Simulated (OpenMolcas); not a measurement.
# Tb³⁺ among point charges: CASSCF levels and susceptibility, part 2 of 2

Aim: the splitting of the states of Tb³⁺ in the field of 6 point charges, its lowest levels with spin-orbit coupling and its magnetic susceptibility.

OpenMolcas 26.06; ANO-RCC-VDZP, DKH2, active space 8 electrons in 7 orbitals (4f), orbitals: highest spin of each parity. Surroundings: 6 point charges of -1 e arranged as a trigonal prism (D3h), 2.43 Å from the ion, with a polar angle of 52.5° against the regular 49.1°.

**6. RASSI: spin-orbit coupling between the states**

a.inp reads:

```
&RASSI
NrOfJobIphs=2 7 62
1 2 3 4 5 6 7
1 2 3 4 5 6 7 8 9 10 11 12 13 14 15 16 17 18 19 20 21 22 23 24 25 26 27
28 29 30 31 32 33 34 35 36 37 38 39 40 41 42 43 44 45 46 47 48 49 50 51
52 53 54 55 56 57 58 59 60 61 62
IphNames
JOB001
JOB002
EJob
SpinOrbit
DIPRint=1.0
SOCoupling=1000.0
Subsets=2
Property=9
'ANGMOM' 1 'ANGMOM' 2 'ANGMOM' 3 'MLTPL  1' 1 'MLTPL  1' 2 'MLTPL  1' 3
'AMFI' 1 'AMFI' 2 'AMFI' 3
SOProperty=3
'ANGMOM' 1 'ANGMOM' 2 'ANGMOM' 3
```

On the command line:

```sh
OMP_NUM_THREADS=1 MOLCAS_MEM=2252 MOLCAS_PROJECT=a pymolcas a.inp > a.log
```

The log of the run:

```text
SPIN-FREE ENERGIES:
  (Shifted by EMIN (a.u.) =     -11701.3027605953)

 SF State       Relative EMIN(au)   Rel lowest level(eV)    D:o, cm**(-1)      L_eff

     1             0.0000000000        0.0000000000              0.0000         3.0
     2             0.0000433750        0.0011802932              9.5197         3.0
     3             0.0012105856        0.0329417136            265.6928         3.0
     4             0.0013655607        0.0371587996            299.7059         3.0
     5             0.0013655636        0.0371588781            299.7066         3.0
     6             0.0015466508        0.0420865135            339.4506         3.0
     7             0.0015466508        0.0420865135            339.4506         3.0
     8             0.1170810563        3.1859378458          25696.3217         2.0
     9             0.1170810563        3.1859378458          25696.3217         2.0
    10             0.1174318963        3.1954846879          25773.3222         2.0
    11             0.1174318972        3.1954847116          25773.3223         2.0
    12             0.1175937827        3.1998898408          25808.8521         2.0
    13             0.1337311924        3.6390111287          29350.6041         8.0
    14             0.1337313325        3.6390149427          29350.6349         8.0
    15             0.1337658112        3.6399531552          29358.2021         8.0
    16             0.1337658112        3.6399531552          29358.2021         8.0
    17             0.1339240081        3.6442579108          29392.9223         8.0
    18             0.1339240081        3.6442579108          29392.9223         8.0
    19             0.1339317783        3.6444693489          29394.6277         8.0
    20             0.1339317783        3.6444693489          29394.6277         8.0
    21             0.1341160713        3.6494842173          29435.0753         8.0
    22             0.1341313606        3.6499002613          29438.4309         8.0
    23             0.1343054407        3.6546372221          29476.6371         8.0
    24             0.1343054407        3.6546372221          29476.6371         8.0
    25             0.1344292820        3.6580071145          29503.8171         8.0
    26             0.1344292820        3.6580071145          29503.8171         8.0
    27             0.1344729453        3.6591952534          29513.4001         8.0
    28             0.1345154269        3.6603512361          29522.7237         8.0
    29             0.1345154269        3.6603512361          29522.7237         8.0
    30             0.1397611647        3.8030950342          30674.0301         4.0
    31             0.1397611647        3.8030950342          30674.0301         4.0
    32             0.1402489079        3.8163672037          30781.0774         4.0
    33             0.1402587552        3.8166351630          30783.2386         4.0
    34             0.1403122191        3.8180899882          30794.9726         4.0
    35             0.1403470601        3.8190380607          30802.6193         4.0
    36             0.1403470612        3.8190380904          30802.6195         4.0
    37             0.1403886386        3.8201694696          30811.7447         4.0
    38             0.1403886386        3.8201694696          30811.7447         4.0
    39             0.1615280606        4.3954024464          35451.3116         5.0
    40             0.1615280606        4.3954024464          35451.3116         5.0
Eigenvalues of complex Hamiltonian:
   -----------------------------------
  (Shifted by EMIN (a.u.) =     -11701.3027605953)

 SO State       Relative EMIN(au)   Rel lowest level(eV)    D:o, cm**(-1)     J-value

     1            -0.0169682672        0.0000000000              0.0000         2.0
     2            -0.0169682667        0.0000000146              0.0001         2.0
     3            -0.0162785851        0.0187672072            151.3677         3.6
     4            -0.0162785851        0.0187672072            151.3677         3.6
     5            -0.0158810641        0.0295843051            238.6135         4.6
     6            -0.0158810641        0.0295843045            238.6135         4.6
     7            -0.0157135384        0.0341429117            275.3812         5.3
     8            -0.0157090362        0.0342654220            276.3693         5.3
     9            -0.0156853823        0.0349090769            281.5607         6.0
    10            -0.0156780689        0.0351080852            283.1658         5.9
    11            -0.0156780669        0.0351081410            283.1663         5.9
    12            -0.0156709337        0.0353022451            284.7318         5.7
    13            -0.0156709337        0.0353022449            284.7318         5.7
    14            -0.0072074992        0.2656040306           2142.2410         3.3
    15            -0.0072074992        0.2656040299           2142.2410         3.3
    16            -0.0070499664        0.2698907151           2176.8154         4.1
    17            -0.0070459798        0.2699991951           2177.6904         1.8
    18            -0.0070459798        0.2699991951           2177.6904         1.8
    19            -0.0070329239        0.2703544644           2180.5558         4.1
    20            -0.0067755416        0.2773581949           2237.0447         4.6
    21            -0.0067755416        0.2773581956           2237.0447         4.6
    22            -0.0065697421        0.2829582838           2282.2125         4.9
    23            -0.0065697413        0.2829583048           2282.2126         4.9
    24            -0.0064958160        0.2849699166           2298.4374         5.0
    25            -0.0008227412        0.4393421466           3543.5334         2.9
    26            -0.0008067074        0.4397784463           3547.0524         2.9
    27            -0.0007576886        0.4411123173           3557.8108         3.5
    28            -0.0007576886        0.4411123178           3557.8108         3.5
    29            -0.0005088843        0.4478826260           3612.4170         3.9
    30            -0.0005088842        0.4478826300           3612.4170         3.9
    31            -0.0004887318        0.4484310040           3616.8400         1.6
    32            -0.0004887318        0.4484310033           3616.8400         1.6
    33            -0.0003640683        0.4518232719           3644.2005         4.0
    34             0.0042637169        0.5777517206           4659.8819         3.0
    35             0.0042894981        0.5784532626           4665.5402         2.9
    36             0.0042894982        0.5784532657           4665.5402         2.9
    37             0.0043426429        0.5798994067           4677.2041         2.4
    38             0.0043426429        0.5798994065           4677.2041         2.4
    39             0.0045843082        0.5864754551           4730.2436         1.3
    40             0.0045899614        0.5866292873           4731.4843         1.3
    41             0.0076966201        0.6711657758           5413.3171         2.0
Weights of the five most important spin-orbit-free states for each spin-orbit state.

 SO State  Total energy (au)           Spin-free states, spin, and weights
 -------------------------------------------------------------------------------------------------------
    1        -0.016968       1 3.0  0.4861    2 3.0  0.4842   31 2.0  0.0148   30 2.0  0.0148   39 2.0  0.0000
    2        -0.016968       1 3.0  0.4860    2 3.0  0.4842   31 2.0  0.0148   30 2.0  0.0148   40 2.0  0.0000
    3        -0.016279       1 3.0  0.2832    2 3.0  0.2816    7 3.0  0.2028    6 3.0  0.2028   33 2.0  0.0090
    4        -0.016279       1 3.0  0.2832    2 3.0  0.2816    7 3.0  0.2028    6 3.0  0.2028   33 2.0  0.0090
    5        -0.015881       6 3.0  0.2496    7 3.0  0.2495    1 3.0  0.1372    2 3.0  0.1345    5 3.0  0.1004
    6        -0.015881       7 3.0  0.2496    6 3.0  0.2495    1 3.0  0.1372    2 3.0  0.1345    4 3.0  0.1004
    7        -0.015714       7 3.0  0.1950    6 3.0  0.1950    4 3.0  0.1928    5 3.0  0.1928    1 3.0  0.1075
    8        -0.015709       6 3.0  0.1950    7 3.0  0.1950    4 3.0  0.1931    5 3.0  0.1931    2 3.0  0.1068
    9        -0.015685       3 3.0  0.4244    4 3.0  0.2350    5 3.0  0.2349    6 3.0  0.0368    7 3.0  0.0368
   10        -0.015678       4 3.0  0.4199    3 3.0  0.3721    6 3.0  0.0575    7 3.0  0.0572    5 3.0  0.0553
   11        -0.015678       5 3.0  0.4199    3 3.0  0.3721    7 3.0  0.0575    6 3.0  0.0572    4 3.0  0.0552
   12        -0.015671       3 3.0  0.2381    5 3.0  0.2341    4 3.0  0.2325    7 3.0  0.2165    2 3.0  0.0180
```

These steps took 2 min in all on 1 thread, shared host.

States without spin-orbit coupling:

```
  state  degeneracy  E (cm-1)  free-ion L (%)
    7A2           1         0         F (100)
    7A1           1        10         F (100)
    7A2           1       266         F (100)
     7E           2       300         F (100)
     7E           2       339         F (100)
     5E           2     25696         D (100)
     5E           2     25773         D (100)
    5A1           1     25809         D (100)
quintet           2     29351         L (100)
     5E           2     29358         L (100)
     5E           2     29393         L (100)
     5E           2     29395         L (100)
    5A2           1     29435         L (100)
    5A1           1     29438         L (100)
     5E           2     29477         L (100)
     5E           2     29504         L (100)
    5A1           1     29513         L (100)
     5E           2     29523         L (100)
     5E           2     30674         G (100)
    5A2           1     30781         G (100)
    5A1           1     30783         G (100)
    5A1           1     30795         G (100)
     5E           2     30803         G (100)
     5E           2     30812         G (100)
```

With spin-orbit coupling:

```tsv
E (cm-1)	Degeneracy	Label	2S+1	J	abs mJ (%)	g
0.0	2		7	6.00	6 (100)	0.00 0.00 17.95
151.4	2	E	7	5.99	5 (100)	0.00 0.00 14.80
238.6	2	E	7	6.00	4 (100)	0.00 0.00 11.82
275.4	1	A1	7	6.00	3 (100)	
276.4	1	A2	7	6.00	3 (100)	
281.6	1	A1	7	6.00	0 (100)	
283.2	2	E	7	6.00	1 (100)	0.00 0.00 3.00
284.7	2	E	7	6.00	2 (100)	0.00 0.00 5.98
2142	2	E	7	5.00	4 (100)	0.00 0.00 11.91
2177	1	A1	7	4.99	3 (100)	
2178	2	E	7	5.01	5 (100)	0.00 0.00 15.13
2181	1	A2	7	4.99	3 (100)	
2237	2	E	7	4.99	2 (100)	0.00 0.00 5.74
2282	2	E	7	5.00	1 (100)	0.00 0.00 2.86
2298	1	A2	7	5.00	0 (100)	
3544	1	A1	7	4.01	3 (100)	
3547	1	A2	7	4.01	3 (100)	
3558	2	E	7	3.99	2 (100)	0.00 0.00 5.76
3612	2	E	7	3.99	1 (100)	0.00 0.00 2.65
3617	2	E	7	4.01	4 (100)	0.00 0.00 12.17
3644	1	A1	7	4.00	0 (100)	
4660	1	A2	7	2.98	0 (100)	
4666	2	E	7	3.00	1 (100)	0.00 0.00 2.75
4677	2	E	7	3.01	2 (100)	0.00 0.00 6.26
```

The table of states holds 24 of 43 computed; the rest, higher up, is left out. Labels of spin-orbit levels are those of the rotation subgroup (D3 for D3h). Principal g values are given for doublets only; a zero marks a field direction without first-order Zeeman splitting.

Powder χT (cm³ K/mol): 10.11 at 2 K, 10.16 at 5 K, 10.24 at 10 K, 10.40 at 20 K, 10.85 at 50 K, 11.34 at 100 K, 11.57 at 150 K, 11.67 at 200 K, 11.72 at 250 K, 11.75 at 300 K.

Stevens parameters of the J = 6 multiplet, 285 cm⁻¹ wide (cm⁻¹): B20 = -2.576e+00, B40 = -7.206e-03, B60 = 7.740e-06, B66 = -1.583e-05.

Orbitals of the lowest block (energies include the constant potential of the surroundings):

```
shell     space  energy (hartree)  mean occupation  ⟨r²⟩ (bohr²)
   1s  inactive        -1917.6063            2.000      0.000598
   2s  inactive         -322.4198            2.000       0.00980
   2p  inactive         -286.9824            6.000       0.00792
   3s  inactive          -73.3483            2.000        0.0650
   3p  inactive          -62.1255            6.000        0.0652
   3d  inactive          -47.1579           10.000        0.0549
   4s  inactive          -15.3370            2.000         0.331
   4p  inactive          -11.5259            6.000         0.373
   4d  inactive           -6.1022           10.000         0.452
   4f      RAS2                              8.000         0.816
   5s  inactive           -1.9112            2.000          1.98
   5p  inactive           -0.8708            6.000          2.61
```

**7. Summary of results**

This closing draws on all 2 parts.

| quantity | value |
| --- | --- |
| method | CASSCF |
| spin-free ground state | 7A2, 1-fold in its orbital part |
| first state of the same spin within the active space | 7A1 at 9.52 cm⁻¹ |
| lowest level | 2-fold, g = 0.00, 0.00, 17.95 |
| next level | 151.4 cm⁻¹ |
| χT at 300 K | 11.75 cm³ K/mol |
| effective moment at 300 K | 9.69 μB |

In words: The spin-free ground state (7A2) comes to 100 % from free-ion F terms and keeps the highest spin of the shell. The quintets, triplets rest on orbitals optimised for another spin in at least one step, which raises them against the optimised states. Not all states of the active space went into the spin-orbit step. High states of lower spin are left out of the spin-orbit mixing, and CASSCF puts spin-flip levels too high. This is an electrostatic model: the charges have no orbitals.
